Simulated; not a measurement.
# Hg in [Hg]: an all-electron calculation

What are the levels of neutral mercury, how large are its shells, and how does its energy divide?

Method: Dirac Kohn-Sham, LDA (Slater exchange, Perdew-Wang correlation), spin-unpolarised, spherical densities, finite nucleus. Code: a radial shooting solver on a logarithmic mesh, Libxc functionals.

**1. What is computed**

| Property | Result |
| --- | --- |
| element | mercury (Z = 80) |
| charge | 0 |
| electrons | 80 |
| configuration | [Hg] |
| nuclear rms radius | 5.4648 fm |

Outer shells as boxes (Hund's rule):

Hg
```
[Xe] core
4f [↑↓][↑↓][↑↓][↑↓][↑↓][↑↓][↑↓]
5d [↑↓][↑↓][↑↓][↑↓][↑↓]
6s [↑↓]
```

**2. Self-consistent calculation**

The run's settings:

```text
Z 80
configuration [Hg] 6p0 7s0
relativity Dirac
functional lda,pw
spin unpolarised
j_filling energy
nucleus finite rms 5.4648 fm
c 137.035999084
```

What does the calculation give?

**Answer**, as computed:

```
                        quantity                   value
                    total energy     -19646.5858 hartree
exchange-correlation share of it                  1.85 %
                            −T/E                  1.1525
          highest occupied level        6s1/2, -7.133 eV
    most extended occupied level  6s1/2, <r> = 2.68 bohr
 radius at density 0.001 e/bohr³               4.30 bohr
    maxima of the radial density                       4
         ionisation energy, NIST        10.438 (exp.) eV
```

**Reading.** The radial density shows 4 maxima for 6 occupied principal shells; where shells overlap, one shows as a shoulder or not at all. −T/E is 1.152: with relativity the kinetic term as defined here no longer equals −E. The top level binds by 7.133 eV, 68 % of the NIST ionisation energy of 10.438 eV; the potential of a semilocal functional falls off too fast, so its top eigenvalue is too shallow. 

**Sources of the measured values.**

From NIST: ionisation energy of Hg 10.4375 eV.

The run behind this took 0.2 s (wall time) on one thread (processor not recorded).
